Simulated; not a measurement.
# InH₃ (triplet): wave-function methods side by side at distance In1–H2 = 2.101 Å, def2-SVP, part 2 of 2

Gaussian basis; def2-SVP, core rule «outside noble gas», up to 9 orbitals frozen.

**9. CASSCF and MRCISD+Q, 4 electrons in 4 orbitals**

in.yaml

```yaml
crystal:
  periodic: [false, false, false]
  atoms:
    - {symbol: In, position_ang: [0.000000, 0.019928, -0.038062]}
    - {symbol: H, position_ang: [0.000000, -2.061735, -0.322456]}
    - {symbol: H, position_ang: [0.384545, -0.104146, 2.329142]}
    - {symbol: H, position_ang: [-0.384545, -0.104146, 2.329142]}
basis:
  gaussian: {orbitals: def2-SVP}
magnetization: {spin_polarized: false, initial_magnetization: 2}
correlation: {method: fic_mrcisd_q, electrons: outside_noble_gas, active_space: {window: {electrons: 4, orbitals: 4}}}
```

Command:

```
dft run in.yaml --threads 1 --pin off --events-out ev --progress --plain --max-ram 2393MiB
```

What it wrote (excerpt; [...] marks lines left out):

```text
Functional definition: HF
  name "HF"
  cite "Fock, Z. Phys. 61, 126 (1930) doi:10.1007/BF01340294"
  parent pbe
[...]
494 factors; integrals over basis functions are off by at most 6.3e-4 eV
[...]
mean field -5192.61845392 eV, -190.8252084985 hartree, gradient 2.7e-6 eV, S^2 2.000000; 2 other end points of the search recorded, 0 dependent functions left out
reference -5192.61845392 eV, -190.8252084985 hartree; 13, 11 occupied and 28, 30 virtual orbitals, 494 factors
state -5193.34666185 eV, -190.8519696461 hartree
contracted CI cycle   1: correlation 0.00000000 eV, 0.0000000000 hartree, residual 9.78e0 eV
contracted CI cycle   2: correlation -1.69010453 eV, -0.0621101959 hartree, residual 1.77e0 eV
contracted CI cycle   3: correlation -1.74876480 eV, -0.0642659209 hartree, residual 3.95e-1 eV
contracted CI cycle   4: correlation -1.75231798 eV, -0.0643964980 hartree, residual 1.37e-1 eV
contracted CI cycle   5: correlation -1.75271995 eV, -0.0644112701 hartree, residual 4.65e-2 eV
contracted CI cycle   6: correlation -1.75276894 eV, -0.0644130706 hartree, residual 1.56e-2 eV
contracted CI cycle   7: correlation -1.75277370 eV, -0.0644132452 hartree, residual 5.04e-3 eV
contracted CI cycle   8: correlation -1.75277424 eV, -0.0644132653 hartree, residual 1.73e-3 eV
contracted CI cycle   9: correlation -1.75277431 eV, -0.0644132678 hartree, residual 5.86e-4 eV
state -5193.34666185 eV, -190.8519696461 hartree; corrected -5195.18191301 eV, -190.9194138823 hartree
Total energy: -5195.18191301 eV, -190.9194138823 hartree
```

Run time: 4 s. Hardware: 1 thread of AMD EPYC, shared host.

From the report: 18 determinants; active occupations 1.94, 1.00, 1.00, 0.06.

**10. CASSCF and NEVPT2, 4 electrons in 4 orbitals**

in.yaml: that of step 9 with these lines changed.

```diff
@@ -10,2 +10,2 @@
 magnetization: {spin_polarized: false, initial_magnetization: 2}
-correlation: {method: fic_mrcisd_q, electrons: outside_noble_gas, active_space: {window: {electrons: 4, orbitals: 4}}}
+correlation: {method: sc_nevpt2, electrons: outside_noble_gas, active_space: {window: {electrons: 4, orbitals: 4}}}
```

Launched as before.

What it wrote:

```text
Functional definition: HF
  name "HF"
  cite "Fock, Z. Phys. 61, 126 (1930) doi:10.1007/BF01340294"
  parent pbe
  exchange = exact_x
  correlation = 0
494 factors; integrals over basis functions are off by at most 6.3e-4 eV
mean field evaluation 1: about -5191.9865 eV, gradient 6.8e0 eV
mean field evaluation 2: about -5192.0101 eV, gradient 6.8e0 eV
mean field evaluation 4: about -5192.5528 eV, gradient 9.4e-1 eV
mean field evaluation 8: about -5192.5761 eV, gradient 4.2e-1 eV
mean field evaluation 16: about -5192.6185 eV, gradient 8.8e-5 eV
mean field -5192.61845392 eV, -190.8252084985 hartree, gradient 2.7e-6 eV, S^2 2.000000; 2 other end points of the search recorded, 0 dependent functions left out
reference -5192.61845392 eV, -190.8252084985 hartree; 13, 11 occupied and 28, 30 virtual orbitals, 494 factors
state -5193.34666185 eV, -190.8519696461 hartree
state -5193.34666185 eV, -190.8519696461 hartree; corrected -5194.65186208 eV, -190.8999348698 hartree
Total energy: -5194.65186208 eV, -190.8999348698 hartree
```

It took 3.2 s on 1 thread of AMD EPYC, shared host.

From the report: 18 determinants; active occupations 1.94, 1.00, 1.00, 0.06.

**11. CASSCF and MRCISD+Q, 6 electrons in 7 orbitals**

in.yaml: that of step 10 with these lines changed.

```diff
@@ -10,2 +10,2 @@
 magnetization: {spin_polarized: false, initial_magnetization: 2}
-correlation: {method: sc_nevpt2, electrons: outside_noble_gas, active_space: {window: {electrons: 4, orbitals: 4}}}
+correlation: {method: fic_mrcisd_q, electrons: outside_noble_gas, active_space: {window: {electrons: 6, orbitals: 7}, shells: [{species: H, l: s, shell: 1}, {species: In, l: s, shell: 5}, {species: In, l: p, shell: 5}]}}
```

Launched as before.

What it wrote (excerpt; [...] marks lines left out):

```text
Functional definition: HF
  name "HF"
  cite "Fock, Z. Phys. 61, 126 (1930) doi:10.1007/BF01340294"
  parent pbe
[...]
873 factors; integrals over basis functions are off by at most 2.2e-7 eV
[...]
mean field -5192.61849936 eV, -190.8252101682 hartree, gradient 3.1e-6 eV, S^2 2.000000; 2 other end points of the search recorded, 0 dependent functions left out
reference -5192.61849936 eV, -190.8252101682 hartree; 13, 11 occupied and 28, 30 virtual orbitals, 873 factors
state -5193.99245361 eV, -190.8757020556 hartree
contracted CI cycle   1: correlation 0.00000000 eV, 0.0000000000 hartree, residual 7.94e0 eV
contracted CI cycle   2: correlation -1.10478706 eV, -0.0406001755 hartree, residual 1.47e0 eV
contracted CI cycle   3: correlation -1.14610750 eV, -0.0421186739 hartree, residual 3.45e-1 eV
contracted CI cycle   4: correlation -1.14821820 eV, -0.0421962407 hartree, residual 8.62e-2 eV
contracted CI cycle   5: correlation -1.14835742 eV, -0.0422013568 hartree, residual 2.38e-2 eV
contracted CI cycle   6: correlation -1.14836701 eV, -0.0422017092 hartree, residual 6.16e-3 eV
contracted CI cycle   7: correlation -1.14836767 eV, -0.0422017335 hartree, residual 1.84e-3 eV
contracted CI cycle   8: correlation -1.14836773 eV, -0.0422017357 hartree, residual 5.89e-4 eV
state -5193.99245361 eV, -190.8757020556 hartree; corrected -5195.17619178 eV, -190.9192036309 hartree
Total energy: -5195.17619178 eV, -190.9192036309 hartree
Checks for a lower state left out: starts, orbital_swaps
```

Wall time 7.5 s (1 thread of AMD EPYC, shared host).

From the report: 600 determinants; active occupations 1.98, 1.93, 1.00, 1.00, 0.06, 0.02, 0.02.

**12. CASSCF and NEVPT2, 6 electrons in 7 orbitals**

in.yaml

```yaml
crystal:
  periodic: [false, false, false]
  atoms:
    - {symbol: In, position_ang: [0.000000, 0.019928, -0.038062]}
    - {symbol: H, position_ang: [0.000000, -2.061735, -0.322456]}
    - {symbol: H, position_ang: [0.384545, -0.104146, 2.329142]}
    - {symbol: H, position_ang: [-0.384545, -0.104146, 2.329142]}
basis:
  gaussian: {orbitals: def2-SVP}
magnetization: {spin_polarized: false, initial_magnetization: 2}
correlation: {method: sc_nevpt2, electrons: outside_noble_gas, active_space: {window: {electrons: 6, orbitals: 7}, shells: [{species: H, l: s, shell: 1}, {species: In, l: s, shell: 5}, {species: In, l: p, shell: 5}]}}
```

The command is unchanged.

What it wrote:

```text
Functional definition: HF
  name "HF"
  cite "Fock, Z. Phys. 61, 126 (1930) doi:10.1007/BF01340294"
  parent pbe
  exchange = exact_x
  correlation = 0
873 factors; integrals over basis functions are off by at most 2.2e-7 eV
mean field evaluation 1: about -5191.9855 eV, gradient 6.8e0 eV
mean field evaluation 2: about -5192.0100 eV, gradient 6.8e0 eV
mean field evaluation 4: about -5192.5527 eV, gradient 9.4e-1 eV
mean field evaluation 8: about -5192.5762 eV, gradient 4.2e-1 eV
mean field evaluation 16: about -5192.6185 eV, gradient 8.9e-5 eV
mean field -5192.61849936 eV, -190.8252101682 hartree, gradient 3.1e-6 eV, S^2 2.000000; 2 other end points of the search recorded, 0 dependent functions left out
reference -5192.61849936 eV, -190.8252101682 hartree; 13, 11 occupied and 28, 30 virtual orbitals, 873 factors
state -5193.99245361 eV, -190.8757020556 hartree
state -5193.99245361 eV, -190.8757020556 hartree; corrected -5194.80953223 eV, -190.9057291409 hartree
Total energy: -5194.80953223 eV, -190.9057291409 hartree
Checks for a lower state left out: starts, orbital_swaps
```

Wall time 5.5 s (1 thread of AMD EPYC, shared host).

From the report: 600 determinants; active occupations 1.98, 1.93, 1.00, 1.00, 0.06, 0.02, 0.02.

**13. Full CI**

in.yaml: that of step 12 with these lines changed.

```diff
@@ -10,2 +10,2 @@
 magnetization: {spin_polarized: false, initial_magnetization: 2}
-correlation: {method: sc_nevpt2, electrons: outside_noble_gas, active_space: {window: {electrons: 6, orbitals: 7}, shells: [{species: H, l: s, shell: 1}, {species: In, l: s, shell: 5}, {species: In, l: p, shell: 5}]}}
+correlation: {method: fci, electrons: outside_noble_gas}
```

The command is unchanged.

What it wrote:

```text
Functional definition: HF
  name "HF"
  cite "Fock, Z. Phys. 61, 126 (1930) doi:10.1007/BF01340294"
  parent pbe
  exchange = exact_x
  correlation = 0
873 factors; integrals over basis functions are off by at most 2.2e-7 eV
mean field evaluation 1: about -5191.9855 eV, gradient 6.8e0 eV
mean field evaluation 2: about -5192.0100 eV, gradient 6.8e0 eV
mean field evaluation 4: about -5192.5527 eV, gradient 9.4e-1 eV
mean field evaluation 8: about -5192.5762 eV, gradient 4.2e-1 eV
mean field evaluation 16: about -5192.6185 eV, gradient 8.9e-5 eV
mean field -5192.61849936 eV, -190.8252101682 hartree, gradient 3.1e-6 eV, S^2 2.000000; 2 other end points of the search recorded, 0 dependent functions left out
mean field evaluation 32: about -5192.0220 eV, gradient 6.3e0 eV
9 core orbitals not correlated: weight in the atoms' cores, before any rotation towards them, 0.998 or more for the frozen orbitals, at most 0.001 for the correlated occupied ones
reference -5192.61849936 eV, -190.8252101682 hartree; 4, 2 occupied and 28, 30 virtual orbitals, 873 factors
state -5195.18037030 eV, -190.9193571888 hartree
Total energy: -5195.18037030 eV, -190.9193571888 hartree
```

It took 2.3 min on 1 thread of AMD EPYC, shared host; peak memory 1.3 GiB.

From the report: 12,300,750 determinants, symmetry A''.

**14. How many determinants matter**

Natural occupations of the FCI state about the gap (report; correlated orbitals 1 to 10): 1.963, 1.913, 0.995, 0.986, 0.051, 0.023, 0.022, 0.007, 0.006, 0.005. The count of effectively unpaired electrons, Σ n²(2 − n)², is 2.05; a single determinant of this spin has 2.

**15. Misses and costs**

The yardstick is full CI for this spin, exact in this basis with these frozen cores. Rows without a time come out of other runs: HF, MP2 and CCSD of CCSD(T), CCSDT of CCSDT(Q), CASSCF and MRCISD of the multireference runs. The times of RCCSD(T), UCCSD(T) include forces.

Differences are taken before rounding.

```tsv
method	energy from the lowest RHF (meV)	from FCI (meV)	time
RHF	0.0	+2561.9	
UHF	-264.4	+2297.5	
RMP2	-1803.5	+758.4	
UMP2	-1866.3	+695.6	
RCCSD	-2501.8	+60.1	
UCCSD	-2534.5	+27.5	
RCCSD(T)	-2547.2	+14.7	8 s
UCCSD(T)	-2567.1	-5.2	9 s
BCCD(T)	-2548.0	+13.9	7.5 s
RCCSDT	-2562.8	-0.9	
UCCSDT	-2581.5	-19.6	
RCCSDT(Q)	-2563.6	-1.7	22 s
UCCSDT(Q)	-2582.1	-20.2	20 s
CASSCF pair	-728.2	+1833.7	
NEVPT2 pair	-2033.4	+528.5	3.2 s
MRCISD pair	-2481.0	+80.9	
MRCISD+Q pair	-2563.5	-1.5	4 s
CASSCF valence	-1374.0	+1187.9	
NEVPT2 valence	-2191.1	+370.8	5.5 s
MRCISD valence	-2522.4	+39.5	
MRCISD+Q valence	-2557.7	+4.2	7.5 s
FCI	-2561.9	0	2.3 min
```

Among the levels timed on like hardware and quicker than the yardstick, those that no quicker one beats, quickest first: NEVPT2 pair (3.2 s, +528.5 meV); MRCISD+Q pair (4 s, -1.5 meV).

Not comparable, so not listed: CISD (they don't share determinant, frozen orbitals or solution with the rows shown, or repeat one).

**16. What came out**

This closing draws on all 2 parts.

| quantity | value |
| --- | --- |
| FCI below the RHF energy | -2.5619 eV |
| RMP2 from FCI | +758.4 meV |
| UMP2 from FCI | +695.6 meV |
| RCCSD from FCI | +60.1 meV |
| RCCSD(T) from FCI | +14.7 meV |
| UCCSD(T) from FCI | -5.2 meV |
| RCCSDT(Q) from FCI | -1.7 meV |
| UCCSDT(Q) from FCI | -20.2 meV |
| NEVPT2 pair from FCI | +528.5 meV |
| MRCISD+Q pair from FCI | -1.5 meV |
| NEVPT2 valence from FCI | +370.8 meV |
| levels within 1 kcal/mol (43 meV) | UCCSD, RCCSD(T), UCCSD(T), BCCD(T), RCCSDT, UCCSDT, RCCSDT(Q), UCCSDT(Q), MRCISD+Q pair, MRCISD valence, MRCISD+Q valence |
| T1 diagnostic | 0.052 |
| effectively unpaired electrons | 2.05 |

**Reading.** RCCSD(T) misses by +14.7 meV, 0.6 % of the correlation energy. UCCSD(T), UCCSDT, UCCSDT(Q) fall below full CI: unrestricted runs freeze a spin-polarised core, another one than full CI's, and coupled cluster isn't variational. The occupations are near whole numbers, but T1 = 0.052 shows that the orbitals relax strongly. Of the multireference levels listed MRCISD+Q pair comes nearest in total energy (-1.5 meV), which doesn't show that its space is the better one. These misses are within one basis, not against nature; the frozen cores of restricted and unrestricted runs differ, which can shift their rows.

For cost: MRCISD+Q pair gets within 1.5 meV in 4 s, where FCI took 2.3 min; the quickest level in the cost chart, NEVPT2 pair, takes 3.2 s and misses by 528.5 meV.
